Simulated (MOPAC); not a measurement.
# PbS (SMILES [S][Pb]): MNDO

What is the adiabatic ionisation energy of PbS at MNDO? 

The results are computed with MOPAC 23.2.5.

3 further runs of the same task are left out: 3 set aside as unsound or not needed.

**Measured values to compare with.**

From Huber and Herzberg, Constants of Diatomic Molecules, for the gas: bond length 2.28686 Å.

How close the calculation comes is told below.

### Step 1. The system as given

The species is PbS (2 atoms), meant as a singlet with charge 0. SMILES: `[S][Pb]`. All atoms were displaced at random from a relaxed shape. The run starts from this shape.

Bond lengths: S1–Pb2 2.272 Å.

### Step 2. A structure relaxation at MNDO

pbs.mop

```
BONDS DISP CYCLES=300 CHARGE=0 PRECISE EF GNORM=0.05 MNDO AUX(PRECISION=6) T=10M THREADS=1

[S][Pb]
S 0.003073 1 0.021184 1 0.004962 1
Pb 0.005312 1 -0.011745 1 2.277142 1
```

Launch:

```sh
mopac pbs.mop
```

pbs.out:

```text
MOPAC v23.2.5
MNDO CALCULATION RESULTS

 *  MNDO       - The MNDO Hamiltonian to be used
 *
 *
 *
 *                 CHARGE ON SYSTEM = 0
 *
 *
 *
 *  PRECISE    - TIGHTER CRITERIA TO BE USED
 *  EF         - USE EF ROUTINE FOR MINIMUM SEARCH
 *  THREADS=1  - MULTI-THREADING NOT USED
 *  CYCLES=    - DO A MAXIMUM OF 300 STEPS
 *  GNORM      - EXIT WHEN GRADIENT NORM DROPS BELOW 0.050
 *  AUX        - OUTPUT AUXILIARY INFORMATION
 *  DISP       - PRINT DISPERSION AND HYDROGEN BOND ENERGIES
 *  BONDS      - FINAL BOND-ORDER MATRIX TO BE PRINTED
BONDS DISP CYCLES=300 CHARGE=0 PRECISE EF GNORM=0.05 MNDO AUX(PRECISION=6) T=10M THREADS=1

 [S][Pb]
   ATOM   CHEMICAL          X               Y               Z
  NUMBER   SYMBOL      (ANGSTROMS)     (ANGSTROMS)     (ANGSTROMS)

     1       S          0.00307300  *   0.02118400  *   0.00496200  *
     2      Pb          0.00531200  *  -0.01174500  *   2.27714200  *

          CARTESIAN COORDINATES

    NO.       ATOM           X           Y           Z

     1         S          0.0031      0.0212      0.0050
     2        Pb          0.0053     -0.0117      2.2771

           Empirical Formula: S Pb  =     2 atoms

      MOLECULAR POINT GROUP   :   C*v

      RHF CALCULATION, NO. OF DOUBLY OCCUPIED LEVELS = 5

          Geometry optimization using EF

          DIAGONAL MATRIX USED AS START HESSIAN

 CYCLE:     1 TIME:   0.008 TIME LEFT: 10.00M  GRAD.:   106.468 HEAT:  38.54253
 CYCLE:     2 TIME:   0.000 TIME LEFT: 10.00M  GRAD.:   119.025 HEAT:  36.80363
 CYCLE:     3 TIME:   0.000 TIME LEFT: 10.00M  GRAD.:    22.337 HEAT:  32.18092
 CYCLE:     4 TIME:   0.000 TIME LEFT: 10.00M  GRAD.:     3.534 HEAT:  31.96352
 CYCLE:     5 TIME:   0.000 TIME LEFT: 10.00M  GRAD.:     0.132 HEAT:  31.95816
 CYCLE:     6 TIME:   0.000 TIME LEFT: 10.00M  GRAD.:     0.009 HEAT:  31.95815

     GRADIENT =  0.00889 IS LESS THAN CUTOFF =  0.05000

 -------------------------------------------------------------------------------
 BONDS DISP CYCLES=300 CHARGE=0 PRECISE EF GNORM=0.05 MNDO AUX(PRECISION=6) T=10M THREADS=1

 [S][Pb]

     GEOMETRY OPTIMISED USING EIGENVECTOR FOLLOWING (EF).
     SCF FIELD WAS ACHIEVED

                              MNDO CALCULATION

          FINAL HEAT OF FORMATION =         31.95815 KCAL/MOL =     133.71292 KJ/MOL

          TOTAL ENERGY            =      -7733.63302 KCAL/MOL = ELECTRONIC ENERGY + CORE-CORE REPULSION
          ENERGY OF ATOMS         =       7765.59117 KCAL/MOL
                              SUM =         31.95815 KCAL/MOL
          DISPERSION ENERGY       =          0.00000 KCAL/MOL
                              SUM =         31.95815 KCAL/MOL = FINAL HEAT OF FORMATION

          TOTAL ENERGY            =       -335.36207 EV
          ELECTRONIC ENERGY       =       -479.32550 EV
          CORE-CORE REPULSION     =        143.96344 EV
          COSMO AREA              =         93.78 SQUARE ANGSTROMS
          COSMO VOLUME            =         80.78 CUBIC ANGSTROMS

          GRADIENT NORM           =          0.00889          =       0.00629 PER ATOM
          IONIZATION POTENTIAL    =          9.698043 EV
          HOMO LUMO ENERGIES (EV) =         -9.698 -1.186
          NO. OF FILLED LEVELS    =          5
          MOLECULAR WEIGHT        =        239.2600         POINT GROUP:  C*v

          MOLECULAR DIMENSIONS (Angstroms)

            Atom       Atom       Distance
           Pb     2    S     1     2.11101
           Pb     2    S     1     0.00000
            S     1   Pb     2     0.00000

          SCF CALCULATIONS        =          7

          WALL-CLOCK TIME         =      0.008 SECONDS
          COMPUTATION TIME        =      0.011 SECONDS

   ATOM   CHEMICAL          X               Y               Z
  NUMBER   SYMBOL      (ANGSTROMS)     (ANGSTROMS)     (ANGSTROMS)

     1       S          0.00310138  *   0.02049499  *   0.08566524  *
     2      Pb          0.00528362  *  -0.01105599  *   2.19643876  *

                             CARTESIAN COORDINATES

   1    S        0.003101383     0.020494985     0.085665239
   2   Pb        0.005283617    -0.011055985     2.196438761

           Empirical Formula: S Pb  =     2 atoms

      MOLECULAR POINT GROUP   :   C*v

                  EIGENVALUES
 -26.01946 -17.70799 -10.16975  -9.69804  -9.69804  -1.18631  -1.18631   0.80766

              NET ATOMIC CHARGES AND DIPOLE CONTRIBUTIONS

  ATOM NO.   TYPE          CHARGE      No. of ELECS.   s-Pop       p-Pop
    1          S          -0.365201        6.3652     1.89922     4.46598
    2         Pb           0.365201        3.6348     1.96540     1.66940
 DIPOLE           X         Y         Z       TOTAL
 POINT-CHG.     0.004    -0.055     3.703     3.703
 HYBRID        -0.000     0.007    -0.456     0.456
 SUM            0.003    -0.049     3.246     3.247

          ATOMIC ORBITAL ELECTRON POPULATIONS

     Atom    s        px        py        pz
    1  S   1.89922   1.54729   1.54725   1.37144
    2 Pb   1.96540   0.45271   0.45278   0.76391

          BONDING CONTRIBUTION OF EACH M.O.

  0.3915  0.3058  1.1562  1.4009  1.4009 -1.4009 -1.4009 -1.8535

            (VALENCIES)   BOND ORDERS

     1  S     (2.328)     2 Pb 2.328

     2 Pb     (2.328)     1  S 2.328

 *                    *
 * JOB ENDED NORMALLY *
 *                    *

 TOTAL JOB TIME:             0.01 SECONDS

 == MOPAC DONE ==
```

Run time: 0.04 s. Hardware: 1 thread of Arm Neoverse V1, shared host.

Step by step:

```
step  energy from the first frame kept (eV)  largest force (eV/Å)
   0                                 0.0000                3.2646
   1                                -0.0754                3.6497
   2                                -0.2759                0.6849
   3                                -0.2853                0.1084
   4                                -0.2855                0.0040
   5                                -0.2855                0.0003
```

After the run. Bond lengths: S1–Pb2 2.111 Å.

### Step 3. The doublet cation: a geometry optimisation at MNDO

run.mop

```
GNORM=0.05 CYCLES=300 DISP CHARGE=1 MNDO AUX(PRECISION=6) THREADS=1


S      0.003101 1     0.020495 1     0.085665 1
Pb     0.005284 1    -0.011056 1     2.196439 1
```

Launch:

```sh
mopac run.mop
```

run.out:

```text
MOPAC v23.2.5
MNDO CALCULATION RESULTS

 *  MNDO       - The MNDO Hamiltonian to be used
 *
 *
 *
 *                 CHARGE ON SYSTEM = +1
 *
 *
 *
 *  THREADS=1  - MULTI-THREADING NOT USED
 *  CYCLES=    - DO A MAXIMUM OF 300 STEPS
 *  GNORM      - EXIT WHEN GRADIENT NORM DROPS BELOW 0.050
 *  AUX        - OUTPUT AUXILIARY INFORMATION
 *  DISP       - PRINT DISPERSION AND HYDROGEN BOND ENERGIES
GNORM=0.05 CYCLES=300 DISP CHARGE=1 MNDO AUX(PRECISION=6) THREADS=1

   ATOM   CHEMICAL          X               Y               Z
  NUMBER   SYMBOL      (ANGSTROMS)     (ANGSTROMS)     (ANGSTROMS)

     1       S          0.00310100  *   0.02049500  *   0.08566500  *
     2      Pb          0.00528400  *  -0.01105600  *   2.19643900  *

          CARTESIAN COORDINATES

    NO.       ATOM           X           Y           Z

     1         S          0.0031      0.0205      0.0857
     2        Pb          0.0053     -0.0111      2.1964

           Empirical Formula: S Pb  =     2 atoms

      MOLECULAR POINT GROUP   :   C*v

          UHF CALCULATION, NO. OF ALPHA ELECTRONS =    5
                           NO. OF BETA  ELECTRONS =    4

          Geometry optimization using EF

          DIAGONAL MATRIX USED AS START HESSIAN

 CYCLE:     1 TIME:   0.000 TIME LEFT:  2.00D  GRAD.:   132.307 HEAT:  241.4832
 CYCLE:     2 TIME:   0.000 TIME LEFT:  2.00D  GRAD.:    41.902 HEAT:  234.7869
 CYCLE:     3 TIME:   0.000 TIME LEFT:  2.00D  GRAD.:    12.297 HEAT:  233.4548
 CYCLE:     4 TIME:   0.000 TIME LEFT:  2.00D  GRAD.:     2.021 HEAT:  233.3492
 CYCLE:     5 TIME:   0.000 TIME LEFT:  2.00D  GRAD.:     0.104 HEAT:  233.3464
 CYCLE:     6 TIME:   0.000 TIME LEFT:  2.00D  GRAD.:     0.008 HEAT:  233.3464

     GRADIENT =  0.00783 IS LESS THAN CUTOFF =  0.05000

 -------------------------------------------------------------------------------
 GNORM=0.05 CYCLES=300 DISP CHARGE=1 MNDO AUX(PRECISION=6) THREADS=1

     GEOMETRY OPTIMISED USING EIGENVECTOR FOLLOWING (EF).
     SCF FIELD WAS ACHIEVED

                              MNDO CALCULATION

          FINAL HEAT OF FORMATION =        233.34642 KCAL/MOL =     976.32141 KJ/MOL

          TOTAL ENERGY            =      -7532.24475 KCAL/MOL = ELECTRONIC ENERGY + CORE-CORE REPULSION
          ENERGY OF ATOMS         =       7765.59117 KCAL/MOL
                              SUM =        233.34642 KCAL/MOL
          DISPERSION ENERGY       =          0.00000 KCAL/MOL
                              SUM =        233.34642 KCAL/MOL = FINAL HEAT OF FORMATION

          TOTAL ENERGY            =       -326.62905 EV
          ELECTRONIC ENERGY       =       -460.42170 EV
          CORE-CORE REPULSION     =        133.79266 EV
          COSMO AREA              =         96.46 SQUARE ANGSTROMS
          COSMO VOLUME            =         83.37 CUBIC ANGSTROMS

          GRADIENT NORM           =          0.00783          =       0.00554 PER ATOM
          IONIZATION POTENTIAL    =         14.976731 EV
          ALPHA SOMO LUMO (EV)    =        -15.794 -7.410
          BETA  SOMO LUMO (EV)    =        -14.977 -8.293
          NO. OF ALPHA ELECTRONS  =          5
          NO. OF BETA  ELECTRONS  =          4
          MOLECULAR WEIGHT        =        239.2600         POINT GROUP:  C*v

          MOLECULAR DIMENSIONS (Angstroms)

            Atom       Atom       Distance
           Pb     2    S     1     2.30136
           Pb     2    S     1     0.00000
            S     1   Pb     2     0.00000

          SCF CALCULATIONS        =          7

          WALL-CLOCK TIME         =      0.008 SECONDS
          COMPUTATION TIME        =      0.010 SECONDS

   ATOM   CHEMICAL          X               Y               Z
  NUMBER   SYMBOL      (ANGSTROMS)     (ANGSTROMS)     (ANGSTROMS)

     1       S          0.00305443  *   0.02150772  *  -0.00950360  *
     2      Pb          0.00533057  *  -0.01206872  *   2.29160760  *

                             CARTESIAN COORDINATES

   1    S        0.003054426     0.021507723    -0.009503596
   2   Pb        0.005330574    -0.012068723     2.291607596

           Empirical Formula: S Pb  =     2 atoms

      MOLECULAR POINT GROUP   :   C*v

          ALPHA EIGENVALUES
 -32.04851 -25.40168 -16.72042 -16.32673 -15.79436  -7.40996  -7.21382  -5.89634

           BETA EIGENVALUES
 -31.77891 -23.46149 -15.71497 -14.97673  -8.29292  -7.26344  -6.06004  -5.58768

              NET ATOMIC CHARGES AND DIPOLE CONTRIBUTIONS

  ATOM NO.   TYPE          CHARGE      No. of ELECS.   s-Pop       p-Pop
    1          S           0.009481        5.9905     1.94878     4.04174
    2         Pb           0.990519        3.0095     1.98528     1.02420
 DIPOLE           X         Y         Z       TOTAL
 POINT-CHG.     0.001    -0.020     1.376     1.376
 HYBRID        -0.000     0.004    -0.244     0.244
 SUM            0.001    -0.017     1.133     1.133

          ATOMIC ORBITAL ELECTRON POPULATIONS

     Atom    s        px        py        pz
    1  S   1.94878   1.73536   0.93958   1.36680
    2 Pb   1.98528   0.26464   0.06065   0.69892

                    (SZ)    =    0.500000
                    (S**2)  =    0.773099

          ATOMIC ORBITAL SPIN POPULATIONS

    Atom   Total    s     px     py     pz
         Atomic
    1  S  1.1035  0.006  0.084  0.939  0.074
    2 Pb -0.1035  0.002 -0.084  0.060 -0.083

 *                    *
 * JOB ENDED NORMALLY *
 *                    *

 TOTAL JOB TIME:             0.01 SECONDS

 == MOPAC DONE ==
```

Wall time 0.04 s (1 thread of Arm Neoverse V1, shared host).

Step by step:

```
step  energy from the first frame kept (eV)  largest force (eV/Å)
   0                                 0.0000                4.0569
   1                                -0.2904                1.2848
   2                                -0.3481                0.3771
   3                                -0.3527                0.0620
   4                                -0.3528                0.0032
   5                                -0.3528                0.0002
```

After the run. Bond lengths: S1–Pb2 2.301 Å.

### Step 4. What came out

Level: MNDO.

```
                                                               quantity           value
                                   run 1, MNDO: total energy at the end    -12.32433 Eh
                                             run 1, MNDO: dipole moment          3.25 D
                                               run 1, MNDO: HOMO energy        -9.70 eV
                                               run 1, MNDO: LUMO energy        -1.19 eV
                                             run 1, MNDO: HOMO–LUMO gap         8.51 eV
                                               run 1, MNDO: bond length         2.111 Å
                                         run 1, MNDO: heat of formation   32.0 kcal/mol
                                doublet cation: total energy at the end    -12.00340 Eh
                             doublet cation: HOMO energy (over α and β)       -14.98 eV
                             doublet cation: LUMO energy (over α and β)        -8.29 eV
                                            doublet cation: bond length         2.301 Å
                                      doublet cation: heat of formation  233.3 kcal/mol
                                                   doublet cation: ⟨S²⟩           0.773
adiabatic ionisation energy (to the doublet cation, no zero-point term)        8.733 eV
```

**Reading.** The adiabatic ionisation energy (to the doublet cation, no zero-point term) is 8.73 eV (201 kcal/mol). The optimisation (run 1, MNDO) took 5 steps and changed the energy by -0.286 eV. Experiment gives 2.287 Å for the bond length (Huber and Herzberg, Constants of Diatomic Molecules), so the computed value is 0.176 Å (8 %) too low. The optimisation (doublet cation) took 5 steps and changed the energy by -0.353 eV.
